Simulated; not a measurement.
# GeNH2 (quartet): inputs that go wrong at distance Ge1–N2 = 4.380 Å

1 input is run for GeNH2 (quartet) as typed; the log has to tell whether the result can be used and what must change.

The runs use an electronic-structure code, Gaussian basis; the settings change from run to run.

31 further runs of the same task are left out: 6 for a known fault of the program, 18 that didn't finish, 7 set aside as unsound or not needed.

### 1 The system

The geometry derives from a PBE0/def2-TZVP stationary point (not a proven minimum). One bond is set to the value named and the two fragments are kept rigid. No spin-orbit coupling is included. 

4 atoms, charge 0, spin multiplicity 4.

Atoms are counted from 1 here; the program's logs count them from 0.

Bond lengths: N2–H3 1.021 Å, N2–H4 1.021 Å. Angles: H3–N2–H4 108.9°.

### 2 Try 1

File in.yaml:

```yaml
crystal:
  periodic: [false, false, false]
  atoms:
    - {symbol: Ge, position_ang: [0.000000, 0.000000, 3.581958]}
    - {symbol: N, position_ang: [0.000000, 0.000000, -0.798042]}
    - {symbol: H, position_ang: [0.000000, 0.830871, -1.391958]}
    - {symbol: H, position_ang: [0.000000, -0.830871, -1.391958]}
basis:
  gaussian: {orbitals: def2-SVP}
magnetization: {spin_polarized: false, initial_magnetization: 3}
correlation: {method: fic_mrcisd_q, electrons: outside_noble_gas, active_space: {window: {electrons: 5, orbitals: 5}, states: [{multiplicity: 4, irrep: T2g, weights: [1]}]}}
scf: {omitted_lower_state_checks: [cluster_reference]}
```

Run with:

```bash
> dft run in.yaml --threads 1 --pin off --events-out ev --progress --plain --max-ram 2393MiB
```

The log of the run:

```text
Functional definition: HF
  name "HF"
  cite "Fock, Z. Phys. 61, 126 (1930) doi:10.1007/BF01340294"
  parent pbe
  exchange = exact_x
  correlation = 0
these checks for a lower state are left out or cut short: cluster_reference
878 factors; integrals over basis functions are off by at most 2.1e-7 eV
mean field evaluation 1: about -57975.0514 eV, gradient 1.5e1 eV
mean field evaluation 2: about -57975.0694 eV, gradient 1.5e1 eV
mean field evaluation 4: about -57975.7571 eV, gradient 1.5e0 eV
mean field evaluation 8: about -57975.7636 eV, gradient 2.1e-4 eV
mean field evaluation 16: about -57975.4364 eV, gradient 4.1e0 eV
mean field evaluation 32: about -57975.6727 eV, gradient 1.8e-1 eV
mean field evaluation 64: about -57975.7095 eV, gradient 1.2e0 eV
mean field evaluation 96: about -57975.6640 eV, gradient 3.1e-6 eV
mean field -57975.76362271 eV, -2130.5700157504 hartree, gradient 1.3e-6 eV, S^2 3.750000; 12 other end points of the search recorded, 0 dependent functions left out
reference -57975.76362271 eV, -2130.5700157504 hartree; 22, 19 occupied and 34, 37 virtual orbitals, 878 factors
Error: the irrep T2g is not accepted for these orbitals, which take A1, B1, B2, A2, or 1 to 4
```

Run time: 3 s. Hardware: 1 thread of Arm Neoverse V1, shared host.

Diagnosis: The run stopped with an error. The symmetry label isn't in the molecule's group. Cure: name an irrep that the log lists.

### 3 Summary

```csv
try,level,ended,cause,time
1,"MRCISD+Q(5,5)/def2-SVP",stopped by an error,the symmetry label isn't in the molecule's group,3 s
```

1 stopped by an error.
